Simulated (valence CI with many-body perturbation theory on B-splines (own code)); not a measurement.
**Levels and ionisation energy of Am⁸⁸⁺**

What does CI with core correlation give for the spectrum of Am⁸⁸⁺? Levels and ionisation energy come from one run, set against NIST.

The numbers are computed with an in-house CI+MBPT code version 3 (configuration interaction of the valence electrons, many-body perturbation theory for a frozen closed Dirac-Fock core, no-pair Dirac Hamiltonian, B-spline basis), except any that are marked as measured or tabulated.

**1. The system**

- element: americium (Z = 95, A = 243)
- charge: +88
- frozen core: [He]
- start configuration of the valence electrons: 2s2 2p3
- nuclear rms radius: 5.9048 fm

**2. The calculation**

Settings of the run:

```ini
atom Am  Z=95  mass_number=243  rms_radius_fm=5.9048
core [He]
valence 2s2 2p3
avg = 1
basis = M
breit = 1
cap = 40000
capref = 1200
cscale = 1
de = 0.0
dress = 0
eps = 2e-08
h = 0.27
hh = 1
l2 = 3
lcore = 6
maxit = 60
n2 = 5
natural = 1
nlev = 45
nno = [5, 5, 5, 4, 2, 1]
nroot = 26
nsp = [4, 4, 3, 2, 1, 0]
pt2 = 1
qed = 1
rpa = 1
s1 = 1
s2 = 1
s3 = 1
screen = 1
tol = 2e-05
```

Launch:

```console
$ python run_cv.py task.json out
```

task.json holds these settings.

The program printed:

```text
rmax 0.9 intervals 52 orbitals 63 references ['2s2 2p3', '2s 2p4', '2p5'] scf 2
2J=0 par=0 roots 2 ref 28 generators 3 cand 3355/4621 P 1966/2788 nnz 1e+06 it 4
2J=0 par=0 roots 2 ref 28 generators 3 cand 1415/1861 P 2238/3206 nnz 1.4e+06 it 4
   second order: generators 4 cand 1143/1443 e2 -0.00001 -0.00000
reference levels 619, estimated 364, window 166719084 1/cm; series limit 193535261, core excitation 833991714
2J=3 par=1 roots 17 ref 100 generators 14 cand 28245/194933 P 2105/7999 nnz 4.9e+06 it 5
2J=3 par=1 roots 17 ref 100 generators 16 cand 28845/210790 P 7424/39997 nnz 7.5e+07 it 6
   second order: generators 23 cand 26657/217822 e2 -0.00635 -0.00120
2J=5 par=1 roots 11 ref 85 generators 10 cand 27421/232438 P 1923/7988 nnz 5.7e+06 it 5
2J=5 par=1 roots 11 ref 85 generators 12 cand 28136/253084 P 6528/39998 nnz 8.2e+07 it 5
   second order: generators 16 cand 29763/298804 e2 -0.00553 -0.00268
2J=1 par=1 roots 12 ref 66 generators 10 cand 24070/104605 P 2888/7998 nnz 4.1e+06 it 5
2J=1 par=1 roots 12 ref 66 generators 13 cand 24830/114187 P 10495/40000 nnz 6.8e+07 it 5
   second order: generators 19 cand 21690/102337 e2 -0.00130 -0.00019
2J=5 par=0 roots 13 ref 75 generators 12 cand 29113/237621 P 2097/7994 nnz 5.5e+06 it 5
2J=5 par=0 roots 13 ref 75 generators 13 cand 28807/244254 P 6832/39988 nnz 8.1e+07 it 7
   second order: generators 18 cand 27281/265756 e2 -0.00641 -0.00283
2J=1 par=0 roots 13 ref 61 generators 11 cand 24117/104760 P 2931/7999 nnz 4.3e+06 it 5
2J=1 par=0 roots 13 ref 61 generators 13 cand 23988/108124 P 10640/39996 nnz 6.7e+07 it 7
   second order: generators 21 cand 21628/102410 e2 -0.00142 -0.00018
2J=3 par=0 roots 16 ref 85 generators 12 cand 28245/195030 P 2039/7997 nnz 5.5e+06 it 5
2J=3 par=0 roots 16 ref 85 generators 13 cand 28071/200042 P 7363/39999 nnz 7.6e+07 it 9
   second order: generators 18 cand 25956/206691 e2 -0.00568 -0.00211
2J=7 par=1 roots 5 ref 54 generators 4 cand 16835/164696 P 1829/7999 nnz 5.4e+06 it 5
2J=7 par=1 roots 5 ref 54 generators 6 cand 19166/196863 P 5710/39999 nnz 1.1e+08 it 5
   second order: generators 9 cand 18629/212772 e2 -0.00170 -0.00069
2J=7 par=0 roots 5 ref 40 generators 4 cand 16778/164753 P 1873/7991 nnz 5.1e+06 it 5
2J=7 par=0 roots 5 ref 40 generators 5 cand 18189/182088 P 5595/39987 nnz 1e+08 it 5
   second order: generators 8 cand 18695/212690 e2 -0.00154 -0.00067
2J=9 par=0 roots 2 ref 18 generators 2 cand 8634/75883 P 1763/7996 nnz 5.7e+06 it 5
2J=9 par=0 roots 2 ref 18 generators 2 cand 7645/70405 P 4342/31057 nnz 9.9e+07 it 5
   second order: generators 5 cand 10699/112301 e2 -0.00008 -0.00005
2J=9 par=1 roots 2 ref 22 generators 3 cand 11473/120697 P 1732/7992 nnz 6.1e+06 it 4
2J=9 par=1 roots 2 ref 22 generators 4 cand 14925/162632 P 5135/39995 nnz 1.3e+08 it 5
   second order: generators 5 cand 14831/182449 e2 -0.00032 -0.00017
left out: unestimated 200355903, estimated 192199490, shifts from estimates -181 to 175
```

Wall time 2.3 min (1 thread of Intel Xeon 6975P-C (Granite Rapids), shared host); peak memory 1.2 GiB.

In the log, the blocks before «reference levels» are the next ion; each later block is one J and parity (par 1 is odd): roots sought, reference size, generators, candidates and the variational space P (configurations/state functions), Hamiltonian entries, Davidson iterations; e2 is the second-order remainder in hartree. Σ1, Σ2 and Σ3 are the one-, two- and three-electron terms by which the core's correlation enters. In the settings nsp and nno count spectroscopic and correlating orbitals by l, and s1, s2, s3 switch or scale the Σ terms.

**3. The level list**

The computed levels (result record; ° odd parity; named by the leading configuration and LS term). The first 40 of 91 are listed.

| # | level | configuration weight | term weight | energy (eV) | g |
| --- | --- | --- | --- | --- | --- |
| 0 | 2s2 2p3 ²P° 3/2 | 1.00 | 0.49 | 0.00 | 1.279 |
| 1 | 2s2 2p3 ⁴S° 3/2 | 1.00 | 0.56 | 4630.3 | 1.413 |
| 2 | 2s2 2p3 ²D° 5/2 | 1.00 | 1.00 | 4650.4 | 1.133 |
| 3 | 2s2 2p3 ²P° 1/2 | 1.00 | 1.00 | 4733.3 | 0.574 |
| 4 | 2s 2p4 ⁴P 5/2 | 1.00 | 0.68 | 5156.4 | 1.407 |
| 5 | 2s 2p4 ²S 1/2 | 1.00 | 0.66 | 5310.5 | 1.931 |
| 6 | 2s 2p4 ²P 3/2 | 1.00 | 0.54 | 5311.9 | 1.145 |
| 7 | 2s2 2p3 ²P° 3/2 | 0.99 | 0.51 | 9383.2 | 1.268 |
| 8 | 2s 2p4 ⁴P 3/2 | 1.00 | 0.87 | 9833.5 | 1.572 |
| 9 | 2s 2p4 ²D 5/2 | 1.00 | 0.68 | 9876.7 | 1.257 |
| 10 | 2s 2p4 ²P 1/2 | 1.00 | 0.66 | 9983.9 | 1.307 |
| 11 | 2s 2p4 ²D 3/2 | 1.00 | 0.57 | 9986.5 | 0.966 |
| 12 | 2p5 ²P° 3/2 | 0.99 | 1.00 | 10567.2 | 1.273 |
| 13 | 2s2 2p2 3s ⁴P 1/2 | 1.00 | 0.45 | 14326.1 | 1.969 |
| 14 | 2s2 2p2 3p ²P° 1/2 | 1.00 | 0.47 | 14486.2 | 0.628 |
| 15 | 2s 2p4 ⁴P 1/2 | 1.00 | 0.42 | 14654.6 | 1.884 |
| 16 | 2p5 ²P° 1/2 | 1.00 | 1.00 | 15246.6 | 0.574 |
| 17 | 2s2 2p2 3p ²P° 3/2 | 1.00 | 0.36 | 15868.3 | 1.308 |
| 18 | 2s2 2p2 3d ²D 3/2 | 1.00 | 0.44 | 15988.4 | 0.772 |
| 19 | 2s2 2p2 3d ²D 5/2 | 1.00 | 0.38 | 16316.4 | 1.176 |
| 20 | 2s2 2p2 3s ⁴P 3/2 | 1.00 | 0.88 | 18990.4 | 1.631 |
| 21 | 2s2 2p2 3s ²P 1/2 | 1.00 | 0.67 | 19004.6 | 1.273 |
| 22 | 2s2 2p2 3s ²D 5/2 | 1.00 | 0.66 | 19007.5 | 1.274 |
| 23 | 2s2 2p2 3s ²D 3/2 | 1.00 | 0.64 | 19018.4 | 0.917 |
| 24 | 2s2 2p2 3p ⁴P° 1/2 | 1.00 | 0.49 | 19146.3 | 1.714 |
| 25 | 2s2 2p2 3p ⁴D° 3/2 | 1.00 | 0.54 | 19151.3 | 1.097 |
| 26 | 2s2 2p2 3p ²F° 5/2 | 1.00 | 0.51 | 19161.7 | 1.008 |
| 27 | 2s2 2p2 3p ²P° 3/2 | 0.99 | 0.44 | 19235.2 | 1.273 |
| 28 | 2s 2p3 3s ⁴P° 5/2 | 1.00 | 0.49 | 19461.6 | 1.549 |
| 29 | 2s 2p3 3s ²P° 3/2 | 0.99 | 0.36 | 19504.6 | 1.379 |
| 30 | 2s 2p3 3s ²P° 1/2 | 1.00 | 0.44 | 19600.0 | 0.815 |
| 31 | 2s 2p3 3s ²P° 3/2 | 1.00 | 0.40 | 19615.5 | 1.352 |
| 32 | 2s 2p3 3p ²D 5/2 | 1.00 | 0.27 | 19632.8 | 1.284 |
| 33 | 2s 2p3 3p ⁴P 3/2 | 1.00 | 0.30 | 19635.0 | 1.609 |
| 34 | 2s 2p3 3p ²P 1/2 | 1.00 | 0.37 | 19758.6 | 1.257 |
| 35 | 2s 2p3 3p ²D 3/2 | 1.00 | 0.36 | 19759.5 | 0.945 |
| 36 | 2s2 2p2 3p ⁴D° 5/2 | 1.00 | 0.51 | 20517.2 | 1.391 |
| 37 | 2s2 2p2 3p ²P° 1/2 | 1.00 | 0.37 | 20522.0 | 1.541 |
| 38 | 2s2 2p2 3p ²D° 3/2 | 1.00 | 0.53 | 20526.7 | 1.074 |
| 39 | 2s2 2p2 3p ²F° 7/2 | 1.00 | 0.66 | 20530.3 | 1.190 |

**4. What each term adds**

The same run repeats the diagonalisation with simpler Hamiltonians; each column adds a term to the one before, and the last is the full result. Excitation energies in eV:

| level | valence CI alone | + Σ1 | + Σ2 | + Σ3 | + Breit | full, with QED |
| --- | --- | --- | --- | --- | --- | --- |
| 2s2 2p3 ⁴S° 3/2 | 4685.8 | 4686.3 | 4686.4 | 4686.3 | 4628.2 | 4630.3 |
| 2s2 2p3 ²D° 5/2 | 4728.0 | 4728.5 | 4728.6 | 4728.4 | 4648.2 | 4650.4 |
| 2s2 2p3 ²P° 1/2 | 4782.4 | 4782.9 | 4783.2 | 4782.9 | 4731.2 | 4733.3 |
| 2s 2p4 ⁴P 5/2 | 5227.6 | 5227.5 | 5227.1 | 5226.8 | 5198.9 | 5156.4 |
| 2s 2p4 ²S 1/2 | 5357.8 | 5357.7 | 5357.4 | 5357.0 | 5353.0 | 5310.5 |
| 2s 2p4 ²P 3/2 | 5373.1 | 5373.1 | 5372.4 | 5371.9 | 5354.5 | 5311.9 |
| 2s2 2p3 ²P° 3/2 | 9491.0 | 9492.1 | 9492.3 | 9492.0 | 9379.3 | 9383.2 |
| 2s 2p4 ⁴P 3/2 | 9945.3 | 9945.8 | 9945.6 | 9945.3 | 9874.0 | 9833.5 |
| ionisation energy (eV) | 28523.3 | 28523.6 | 28524.0 | 28523.7 | 28495.6 | 28487.4 |

**5. Summary of results**

| quantity | computed | tabulated |
| --- | --- | --- |
| lowest level | 2s2 2p3 ²P° 3/2 | 2p2<1/2> 2p<3/2> (0,3/2)°3/2 |
| first excitation | 2s2 2p3 ⁴S° 3/2, 4630.3 eV | - |
| ionisation energy, to 2s2 2p2 ³P J = 0 | 28487 eV | 28500 ± 300 eV (tabulated theoretical) |
| dipole polarisability of the lowest level | 1.476e-05 bohr³ | - |
| no level missing from the run's list below | 23829.6 eV | - |

The ionisation energy is 12.6 eV (0.04 %) below the NIST entry, whose uncertainty is 300 eV. Of the added terms Breit moves the ionisation energy most, by -28.2 eV. The lowest level is 100 % 2s2 2p3, but only 50 % ²P° beside 28 % ²D°, so its LS name says little. Cautions: intervals between levels of different J carry noise of about a tenth of the second-order remainder, tens of cm⁻¹ or more; by estimate large intervals hold to a few tenths of a per cent, small ones and the rates on them less well.
